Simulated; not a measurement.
# Sr3Hg: energies, forces and stress near the listed structure, part 2 of 2

How do energy, forces, pressure and gap of Sr3Hg change under further strains and shifts, distortions that keep the symmetry, other functionals? Each case is one self-consistent run.

DFT PBE, scalar-relativistic, plane waves, PAW.

## 5. A distortion of lower symmetry

The change: strain xx, yy, zz, yz, xz, xy = -0.2, -1.7, -0.2, +0.0, +0.0, +0.0 %.

input.yaml reads:

```yaml
crystal:
  lattice:
    - [5.50406894, 0.0, 0.0]
    - [0.0, 5.42137394, 0.0]
    - [0.0, 0.0, 5.50406894]
  atoms:
    - { symbol: Sr, position: [0.5, 0.5, 0.0] }
    - { symbol: Sr, position: [0.5, 0.0, 0.5] }
    - { symbol: Sr, position: [0.0, 0.5, 0.5] }
    - { symbol: Hg, position: [0.0, 0.0, 0.0] }
basis:
  ecutwfc: 420
kpoints:
  mp_grid: { grid: [8, 8, 8] }
hamiltonian:
  xc: pbe
scf:
  occupations: { method: gaussian, width: 0.1 }
output:
  forces: true
  stress: true
  eigenvalues: true
```

The run is started by

```bash
dft run input.yaml --threads 1 --pin off --max-ram 1331MiB --backend cpu --events-out ev --progress --plain --runs-dir out
```

Output:

```text
Warning: RAYON_NUM_THREADS=1 ignored (pool sized by the plan → 1); use --threads N
Engine: dft, x86_64-unknown-linux-gnu
Pseudopotentials: kind: paw
Pseudopotential: Sr, paw, valence charge 10, recommended cutoff 420 eV (normal), Sr.paw
Pseudopotential: Hg, paw, valence charge 20, recommended cutoff 420 eV (normal), Hg.paw
Functional definition: PBE
  parameter kappa = 0.804
  parameter beta = 0.06672455060314922
  exchange = pbe_x(kappa = kappa, mu = beta*pi^2/3)
  correlation = pbe_c(beta = beta)
Crystal: 4 atoms, lattice volume = 164.239 Å³
Basis set: ecut = 420 eV, 3215 PW (Γ), exchange–correlation on 80×80×80 points (8 copies of the dense FFT grid, shifted against one another)
Bands: 30, of which v1, the nominal top of the filled ones, is band 25 counted from 1 (24 counted from 0)
Symmetry: 16 space group operations
Space group: P4/mmm (ITA 123), of the structure as read, at distance tolerance 5.5e-5 Å
k-points: 75 of 512
Non-local potential: Sr, projectors of the file, l = 0: 3, l = 1: 2, l = 2: 2
Non-local potential: Hg, projectors of the file, l = 0: 3, l = 1: 2, l = 2: 2, l = 3: 1
PAW form: soft (Blöchl's): semilocal exchange-correlation on the pseudo side does not see the compensation charge
PAW one-centre angular grid: Sr, 110 points (default); XC on 64 Gauss nodes
PAW one-centre angular grid: Hg, 590 points (default); XC on 64 Gauss nodes
Initial density: superposition of atomic densities (neutral atoms: chi_scale 0, normalization atom), corrected by the library's trained network
Initial wavefunctions: pseudopotential atomic-orbital guess
Functional: x = pbe(κ = 0.804, μ = 0.2195149727645171), c = pbe(β = 0.06672455060314922)
SCF iter   1: F=—  HF=-24446.563700 eV  |F-HF|=—  |Δ(HF+E_count)|=         —  Δρ=1.65e-3  dr2=6.36e-3  ethr=1.77e-3  ⟨swp⟩=8.9  Hψ=11231  notcnv=0
preconditioner: auto → Kerker (q_TF=auto, 2.238 Å⁻¹)  [metal: Δε(μ)=0.007 eV  Ē_g=5.607 eV  σ=0.100 eV  W_gap=0.04  n_scr=26 (ndim 8)  ℏωp=12.3 eV  f_vac=0.000  D(μ)=7.07/eV (n_scr^D=56)]
SCF iter   2: F=—  HF=-24446.568622 eV  |F-HF|=—  |Δ(HF+E_count)|=   4.92e-3  Δρ=1.12e-3  dr2=3.83e-3  ethr=1.27e-5  ⟨swp⟩=3.2  Hψ=5204  notcnv=0
SCF iter   3: F=—  HF=-24446.568897 eV  |F-HF|=—  |Δ(HF+E_count)|=   2.75e-4  Δρ=3.09e-4  dr2=2.62e-4  ethr=7.65e-6  ⟨swp⟩=2.0  Hψ=2833  notcnv=0  defer=1
SCF iter   4: F=—  HF=-24446.568906 eV  |F-HF|=—  |Δ(HF+E_count)|=   9.44e-6  Δρ=1.36e-4  dr2=5.86e-5  ethr=5.24e-7  ⟨swp⟩=2.1  Hψ=3052  notcnv=0  defer=1
SCF iter   5: F=—  HF=-24446.568912 eV  |F-HF|=—  |Δ(HF+E_count)|=   5.53e-6  Δρ=5.46e-5  dr2=9.61e-6  ethr=1.17e-7  ⟨swp⟩=2.1  Hψ=2858  notcnv=0  defer=1
SCF iter   6: F=—  HF=-24446.568911 eV  |F-HF|=—  |Δ(HF+E_count)|=   1.31e-6  Δρ=1.41e-5  dr2=7.48e-7  ethr=1.92e-8  ⟨swp⟩=2.0  Hψ=3583  notcnv=0  defer=1
SCF iter   7: F=-24446.568910 eV  HF=-24446.568911 eV  |F-HF|=2.37e-8  |Δ(HF+E_count)|=   3.74e-8  Δρ=4.60e-6  dr2=5.97e-8  ethr=2.00e-10  ⟨swp⟩=5.9  Hψ=11457  notcnv=0
SCF 1 converged in 7 iterations: F = -24446.568910 eV  dr2 = 5.97e-8
SCF converged after 7 iterations
Free energy (F): -24446.568910 eV
Harris-Foulkes:  -24446.568911 eV  (|F-HF|=2.37e-8)
Internal energy: -24446.533268 eV  (E = F + TS)
E sigma→0 (E₀):  -24446.551089 eV
Entropy (-TS):   -0.035642 eV (-8.910 meV/atom)
Fermi energy:    7.413168 eV
--- Per-component energies (eV) ---
  E_band       = -869.960174
  E_kinetic    = 1331.693833
  E_local      = -5831.879986  (includes V_loc(G=0)·N_el)
  E_nonlocal   = 679.151795
  E_hartree    = 2128.628411
  E_xc         = -736.620095
  E_vxc        = -743.357366  (∫ρ·V_xc dr)
  E_paw        = -18027.872741  (= ΣΔE_a)
  E_vpaw       = -562.818708  (= ΣTr[D̂ρ^β])
  E_aug_tail   = 0.000916  (compensation charges beyond the density's cutoff)
  E_ewald      = -3989.635402
  E_smearing   = -0.035642  (= −TS)
  E_closure    = 0.000000  (closes the sum)
  Σ components = -24446.568910   (vs F -24446.568910, Δ=0.00e0)
--- Forces (eV/Å), atoms counted from 1 ---
  atom   1  Sr    -0.00000000    -0.00000000    -0.00000000
  atom   2  Sr     0.00000000     0.00000000    -0.00000000
  atom   3  Sr     0.00000000     0.00000000    -0.00000000
  atom   4  Hg    -0.00000000     0.00000000    -0.00000000
  max |Σ_I F_I| component: 4.29e-30 eV/Å
--- Stress (GPa, compression-positive) ---
        0.255810       0.000000      -0.000000
        0.000000       0.200191       0.000000
       -0.000000       0.000000       0.255810
  P = ⅓ Tr σ = 0.2373 GPa (2.373 kbar)
--- Band table (eV; the first three rows and the last of 75) ---
  k-point 0: bands = ["-107.5473", "-55.9701", "-55.9638", "-55.9638", "-28.9299", "-28.8819", "-28.8759", "-11.0924", "-11.0924", "-11.0895", "-10.8872", "-10.8835", "-10.8835", "-10.7551", "-10.7551", "-10.7507", "0.6278", "0.6373", "0.6392", "0.6392", "0.6488", "2.0052", "5.5654", "7.6905", "7.7486", "8.2414", "8.2697", "8.2697", "8.4391", "8.4391"]
  k-point 1: bands = ["-107.5473", "-55.9701", "-55.9638", "-55.9638", "-28.9282", "-28.8832", "-28.8763", "-11.0855", "-11.0823", "-11.0813", "-10.8896", "-10.8863", "-10.8845", "-10.7695", "-10.7597", "-10.7560", "0.6313", "0.6397", "0.6417", "0.6429", "0.6511", "2.0827", "5.5720", "7.2787", "7.8357", "8.0636", "8.1329", "8.3001", "8.6108", "8.6922"]
  k-point 2: bands = ["-107.5473", "-55.9701", "-55.9638", "-55.9638", "-28.9235", "-28.8874", "-28.8768", "-11.0669", "-11.0628", "-11.0494", "-10.8971", "-10.8951", "-10.8870", "-10.8095", "-10.7705", "-10.7692", "0.6391", "0.6409", "0.6478", "0.6565", "0.6569", "2.2972", "5.4352", "6.8641", "7.8416", "7.9270", "8.1265", "8.3804", "8.8365", "8.9048"]
  k-point 74: bands = ["-107.5473", "-55.9701", "-55.9638", "-55.9638", "-28.8976", "-28.8976", "-28.8918", "-11.2042", "-11.0697", "-11.0697", "-11.0604", "-10.7794", "-10.7691", "-10.7691", "-10.7664", "-10.7493", "0.6184", "0.6184", "0.6291", "0.6964", "0.7007", "3.0031", "6.9012", "6.9012", "6.9165", "7.2937", "7.3151", "7.3151", "8.1067", "9.8398"]
```

It took 38 s on 1 thread of an x86-64 CPU, shared host; peak memory 0.57 GiB.

## 6. A change within the space group

What differs from the listed cell: strain xx, yy, zz, yz, xz, xy = -0.3, -0.3, -0.3, +0.0, +0.0, +0.0 %.

Edit input.yaml of step 5 so:

```diff
@@ -2,5 +2,5 @@
   lattice:
-    - [5.50406894, 0.0, 0.0]
-    - [0.0, 5.42137394, 0.0]
-    - [0.0, 0.0, 5.50406894]
+    - [5.49894185, 0.0, 0.0]
+    - [0.0, 5.49894185, 0.0]
+    - [0.0, 0.0, 5.49894185]
   atoms:
```

The run is started by

```bash
dft run input.yaml --threads 1 --pin off --max-ram 1331MiB --backend cpu --events-out ev --progress --plain --runs-dir out
```

Output:

```text
Warning: RAYON_NUM_THREADS=1 ignored (pool sized by the plan → 1); use --threads N
[... 9 set-up lines as earlier in the session ...]
Crystal: 4 atoms, lattice volume = 166.279 Å³
Basis set: ecut = 420 eV, 3239 PW (Γ), exchange–correlation on 80×80×80 points (8 copies of the dense FFT grid, shifted against one another)
Bands: 30, of which v1, the nominal top of the filled ones, is band 25 counted from 1 (24 counted from 0)
[... 1 set-up line as earlier in the session ...]
Space group: Pm-3m (ITA 221), of the structure as read, at distance tolerance 5.5e-5 Å
k-points: 35 of 512
[... 8 set-up lines as earlier in the session ...]
SCF iter   1: F=—  HF=-24446.565452 eV  |F-HF|=—  |Δ(HF+E_count)|=         —  Δρ=1.63e-3  dr2=5.98e-3  ethr=1.77e-3  ⟨swp⟩=9.3  Hψ=5334  notcnv=0
preconditioner: auto → Kerker (q_TF=auto, 2.233 Å⁻¹)  [metal: Δε(μ)=0.005 eV  Ē_g=5.598 eV  σ=0.100 eV  W_gap=0.03  n_scr=26 (ndim 8)  ℏωp=12.2 eV  f_vac=0.000  D(μ)=7.15/eV (n_scr^D=56)]
SCF iter   2: F=—  HF=-24446.570207 eV  |F-HF|=—  |Δ(HF+E_count)|=   4.76e-3  Δρ=1.10e-3  dr2=3.58e-3  ethr=1.20e-5  ⟨swp⟩=3.3  Hψ=2439  notcnv=0
SCF iter   3: F=—  HF=-24446.570504 eV  |F-HF|=—  |Δ(HF+E_count)|=   2.97e-4  Δρ=3.00e-4  dr2=2.53e-4  ethr=7.16e-6  ⟨swp⟩=2.0  Hψ=1326  notcnv=0  defer=1
SCF iter   4: F=—  HF=-24446.570518 eV  |F-HF|=—  |Δ(HF+E_count)|=   1.43e-5  Δρ=1.24e-4  dr2=4.80e-5  ethr=5.06e-7  ⟨swp⟩=2.3  Hψ=1493  notcnv=0  defer=1
SCF iter   5: F=—  HF=-24446.570514 eV  |F-HF|=—  |Δ(HF+E_count)|=   4.01e-6  Δρ=4.95e-5  dr2=7.53e-6  ethr=9.60e-8  ⟨swp⟩=2.1  Hψ=1454  notcnv=0  defer=1
SCF iter   6: F=—  HF=-24446.570513 eV  |F-HF|=—  |Δ(HF+E_count)|=   9.27e-7  Δρ=1.33e-5  dr2=6.09e-7  ethr=1.51e-8  ⟨swp⟩=2.0  Hψ=1601  notcnv=0  defer=1
SCF iter   7: F=-24446.570513 eV  HF=-24446.570513 eV  |F-HF|=1.82e-8  |Δ(HF+E_count)|=   7.48e-9  Δρ=4.27e-6  dr2=5.15e-8  ethr=2.00e-10  ⟨swp⟩=8.0  Hψ=5071  notcnv=0
SCF 1 converged in 7 iterations: F = -24446.570513 eV  dr2 = 5.15e-8
SCF converged after 7 iterations
Free energy (F): -24446.570513 eV
Harris-Foulkes:  -24446.570513 eV  (|F-HF|=1.82e-8)
Internal energy: -24446.534628 eV  (E = F + TS)
E sigma→0 (E₀):  -24446.552571 eV
Entropy (-TS):   -0.035885 eV (-8.971 meV/atom)
Fermi energy:    7.300888 eV
--- Per-component energies (eV) ---
  E_band       = -875.954759
  E_kinetic    = 1331.253621
  E_local      = -5858.327497  (includes V_loc(G=0)·N_el)
  E_nonlocal   = 679.204963
  E_hartree    = 2138.929525
  E_xc         = -736.386991
  E_vxc        = -743.037775  (∫ρ·V_xc dr)
  E_paw        = -18027.913749  (= ΣΔE_a)
  E_vpaw       = -562.901750  (= ΣTr[D̂ρ^β])
  E_aug_tail   = 0.000912  (compensation charges beyond the density's cutoff)
  E_ewald      = -3973.295412
  E_smearing   = -0.035885  (= −TS)
  E_closure    = 0.000000  (closes the sum)
  Σ components = -24446.570513   (vs F -24446.570513, Δ=0.00e0)
--- Forces (eV/Å), atoms counted from 1 ---
  atom   1  Sr    -0.00000000    -0.00000000     0.00000000
  atom   2  Sr    -0.00000000     0.00000000    -0.00000000
  atom   3  Sr    -0.00000000     0.00000000     0.00000000
  atom   4  Hg     0.00000000     0.00000000    -0.00000000
  max |Σ_I F_I| component: 1.41e-30 eV/Å
--- Stress (GPa, compression-positive) ---
        0.059049      -0.000000       0.000000
        0.000000       0.059049       0.000000
        0.000000       0.000000       0.059049
  P = ⅓ Tr σ = 0.0590 GPa (0.590 kbar)
--- Band table (eV; the first three rows and the last of 35) ---
  k-point 0: bands = ["-107.6488", "-56.0681", "-56.0681", "-56.0681", "-29.0674", "-29.0191", "-29.0191", "-11.2206", "-11.2206", "-11.2206", "-11.0228", "-11.0228", "-11.0228", "-10.8959", "-10.8959", "-10.8959", "0.5322", "0.5322", "0.5413", "0.5413", "0.5413", "1.9227", "5.4592", "7.6047", "7.6047", "8.1480", "8.1480", "8.1480", "8.3484", "8.3484"]
  k-point 1: bands = ["-107.6488", "-56.0681", "-56.0681", "-56.0681", "-29.0657", "-29.0207", "-29.0191", "-11.2136", "-11.2136", "-11.2101", "-11.0251", "-11.0251", "-11.0238", "-10.9098", "-10.9010", "-10.9010", "0.5350", "0.5384", "0.5418", "0.5435", "0.5435", "1.9999", "5.4669", "7.1825", "7.7069", "7.9788", "7.9788", "8.1793", "8.5093", "8.5093"]
  k-point 2: bands = ["-107.6488", "-56.0681", "-56.0681", "-56.0681", "-29.0612", "-29.0252", "-29.0190", "-11.1948", "-11.1948", "-11.1794", "-11.0327", "-11.0327", "-11.0262", "-10.9482", "-10.9134", "-10.9134", "0.5419", "0.5430", "0.5488", "0.5488", "0.5531", "2.2138", "5.3341", "6.7650", "7.7618", "7.7618", "7.9995", "8.2623", "8.7271", "8.7271"]
  k-point 34: bands = ["-107.6488", "-56.0681", "-56.0681", "-56.0681", "-29.0349", "-29.0349", "-29.0349", "-11.3279", "-11.1973", "-11.1973", "-11.1973", "-10.9150", "-10.9150", "-10.9150", "-10.8992", "-10.8992", "0.5214", "0.5214", "0.5214", "0.5956", "0.5956", "2.9124", "6.7858", "6.7858", "6.7858", "7.1866", "7.1866", "7.1866", "7.9558", "9.7796"]
```

It took 17 s on 1 thread of an x86-64 CPU, shared host; peak memory 0.47 GiB.

## 7. A distortion that keeps the symmetry

What differs from the listed cell: strain xx, yy, zz, yz, xz, xy = -0.1, -0.1, -0.1, +0.0, +0.0, +0.0 %.

Edit input.yaml of step 6 so:

```diff
@@ -2,5 +2,5 @@
   lattice:
-    - [5.49894185, 0.0, 0.0]
-    - [0.0, 5.49894185, 0.0]
-    - [0.0, 0.0, 5.49894185]
+    - [5.50963707, 0.0, 0.0]
+    - [0.0, 5.50963707, 0.0]
+    - [0.0, 0.0, 5.50963707]
   atoms:
```

The run is started by

```bash
dft run input.yaml --threads 1 --pin off --max-ram 1331MiB --backend cpu --events-out ev --progress --plain --runs-dir out
```

Output:

```text
Warning: RAYON_NUM_THREADS=1 ignored (pool sized by the plan → 1); use --threads N
[... 9 set-up lines as earlier in the session ...]
Crystal: 4 atoms, lattice volume = 167.251 Å³
Basis set: ecut = 420 eV, 3239 PW (Γ), exchange–correlation on 80×80×80 points (8 copies of the dense FFT grid, shifted against one another)
Bands: 30, of which v1, the nominal top of the filled ones, is band 25 counted from 1 (24 counted from 0)
[... 2 set-up lines as earlier in the session ...]
k-points: 35 of 512
[... 8 set-up lines as earlier in the session ...]
SCF iter   1: F=—  HF=-24446.565605 eV  |F-HF|=—  |Δ(HF+E_count)|=         —  Δρ=1.61e-3  dr2=5.88e-3  ethr=1.77e-3  ⟨swp⟩=9.4  Hψ=5358  notcnv=0
preconditioner: auto → Kerker (q_TF=auto, 2.231 Å⁻¹)  [metal: Δε(μ)=0.004 eV  Ē_g=5.591 eV  σ=0.100 eV  W_gap=0.02  n_scr=26 (ndim 8)  ℏωp=12.2 eV  f_vac=0.000  D(μ)=7.15/eV (n_scr^D=56)]
SCF iter   2: F=—  HF=-24446.570316 eV  |F-HF|=—  |Δ(HF+E_count)|=   4.71e-3  Δρ=1.09e-3  dr2=3.51e-3  ethr=1.18e-5  ⟨swp⟩=3.3  Hψ=2436  notcnv=0
SCF iter   3: F=—  HF=-24446.570609 eV  |F-HF|=—  |Δ(HF+E_count)|=   2.92e-4  Δρ=2.95e-4  dr2=2.50e-4  ethr=7.03e-6  ⟨swp⟩=2.0  Hψ=1316  notcnv=0  defer=1
SCF iter   4: F=—  HF=-24446.570622 eV  |F-HF|=—  |Δ(HF+E_count)|=   1.31e-5  Δρ=1.21e-4  dr2=4.63e-5  ethr=5.00e-7  ⟨swp⟩=2.2  Hψ=1428  notcnv=0  defer=1
SCF iter   5: F=—  HF=-24446.570621 eV  |F-HF|=—  |Δ(HF+E_count)|=   1.12e-6  Δρ=4.56e-5  dr2=6.61e-6  ethr=9.26e-8  ⟨swp⟩=2.1  Hψ=1323  notcnv=0  defer=1
SCF iter   6: F=—  HF=-24446.570620 eV  |F-HF|=—  |Δ(HF+E_count)|=   7.22e-7  Δρ=1.32e-5  dr2=5.74e-7  ethr=1.32e-8  ⟨swp⟩=2.0  Hψ=1695  notcnv=0  defer=1
SCF iter   7: F=-24446.570620 eV  HF=-24446.570620 eV  |F-HF|=2.14e-8  |Δ(HF+E_count)|=   7.53e-9  Δρ=4.30e-6  dr2=5.33e-8  ethr=2.00e-10  ⟨swp⟩=8.0  Hψ=5029  notcnv=0
SCF 1 converged in 7 iterations: F = -24446.570620 eV  dr2 = 5.33e-8
SCF converged after 7 iterations
Free energy (F): -24446.570620 eV
Harris-Foulkes:  -24446.570620 eV  (|F-HF|=2.14e-8)
Internal energy: -24446.534737 eV  (E = F + TS)
E sigma→0 (E₀):  -24446.552678 eV
Entropy (-TS):   -0.035883 eV (-8.971 meV/atom)
Fermi energy:    7.248113 eV
--- Per-component energies (eV) ---
  E_band       = -878.767004
  E_kinetic    = 1331.048519
  E_local      = -5870.829734  (includes V_loc(G=0)·N_el)
  E_nonlocal   = 679.228396
  E_hartree    = 2143.810583
  E_xc         = -736.277989
  E_vxc        = -742.888412  (∫ρ·V_xc dr)
  E_paw        = -18027.932922  (= ΣΔE_a)
  E_vpaw       = -562.940544  (= ΣTr[D̂ρ^β])
  E_aug_tail   = 0.000925  (compensation charges beyond the density's cutoff)
  E_ewald      = -3965.582514
  E_smearing   = -0.035883  (= −TS)
  E_closure    = 0.000000  (closes the sum)
  Σ components = -24446.570620   (vs F -24446.570620, Δ=0.00e0)
--- Forces (eV/Å), atoms counted from 1 ---
  atom   1  Sr    -0.00000000    -0.00000000    -0.00000000
  atom   2  Sr    -0.00000000    -0.00000000     0.00000000
  atom   3  Sr     0.00000000     0.00000000     0.00000000
  atom   4  Hg    -0.00000000     0.00000000     0.00000000
  max |Σ_I F_I| component: 2.86e-30 eV/Å
--- Stress (GPa, compression-positive) ---
       -0.023435      -0.000000       0.000000
       -0.000000      -0.023435       0.000000
       -0.000000      -0.000000      -0.023435
  P = ⅓ Tr σ = -0.0234 GPa (-0.234 kbar)
--- Band table (eV; the first three rows and the last of 35) ---
  k-point 0: bands = ["-107.6964", "-56.1160", "-56.1160", "-56.1160", "-29.1319", "-29.0849", "-29.0849", "-11.2814", "-11.2814", "-11.2814", "-11.0876", "-11.0876", "-11.0876", "-10.9626", "-10.9626", "-10.9626", "0.4851", "0.4851", "0.4939", "0.4939", "0.4939", "1.8841", "5.4091", "7.5506", "7.5506", "8.0956", "8.0956", "8.0956", "8.2860", "8.2860"]
  k-point 1: bands = ["-107.6964", "-56.1160", "-56.1160", "-56.1160", "-29.1303", "-29.0865", "-29.0849", "-11.2745", "-11.2745", "-11.2710", "-11.0899", "-11.0899", "-11.0886", "-10.9761", "-10.9676", "-10.9676", "0.4879", "0.4912", "0.4944", "0.4960", "0.4960", "1.9608", "5.4155", "7.1289", "7.6524", "7.9249", "7.9249", "8.1268", "8.4488", "8.4488"]
  k-point 2: bands = ["-107.6964", "-56.1160", "-56.1160", "-56.1160", "-29.1259", "-29.0909", "-29.0848", "-11.2560", "-11.2560", "-11.2409", "-11.0973", "-11.0973", "-11.0909", "-11.0138", "-10.9797", "-10.9797", "0.4946", "0.4956", "0.5012", "0.5012", "0.5057", "2.1731", "5.2805", "6.7155", "7.7088", "7.7088", "7.9435", "8.2097", "8.6655", "8.6655"]
  k-point 34: bands = ["-107.6964", "-56.1160", "-56.1160", "-56.1160", "-29.1003", "-29.1003", "-29.1003", "-11.3862", "-11.2587", "-11.2587", "-11.2587", "-10.9818", "-10.9818", "-10.9818", "-10.9655", "-10.9655", "0.4742", "0.4742", "0.4742", "0.5474", "0.5474", "2.8701", "6.7293", "6.7293", "6.7293", "7.1301", "7.1301", "7.1301", "7.8853", "9.7192"]
```

Wall time 17 s (1 thread of an x86-64 CPU, shared host); peak memory 0.47 GiB.

## 8. Results

What follows sums up all 2 parts.

```
step                                          case  energy (meV/atom)  pressure (GPa)  largest force (eV/Å)  gap on the mesh (eV)
   2  another functional, on a distorted cell: LDA                n/a            -3.0                  0.00                  0.00
   3          a distortion that keeps the symmetry               +0.0            -0.6                  0.00                  0.00
   5                a distortion of lower symmetry               -3.8             0.2                  0.00                  0.00
   6               a change within the space group               -4.1             0.1                  0.00                  0.00
   7          a distortion that keeps the symmetry               -4.2             0.0                  0.00                  0.00
```

Energies are counted from step 3, with the smearing taken to zero. Other atoms or functionals have another zero of energy (n/a). A gap of 0.00 means none on the mesh at this level.

In words: The distorted cells of the listed formula and level show no gap on the mesh. Spin-orbit coupling is left out for Hg.
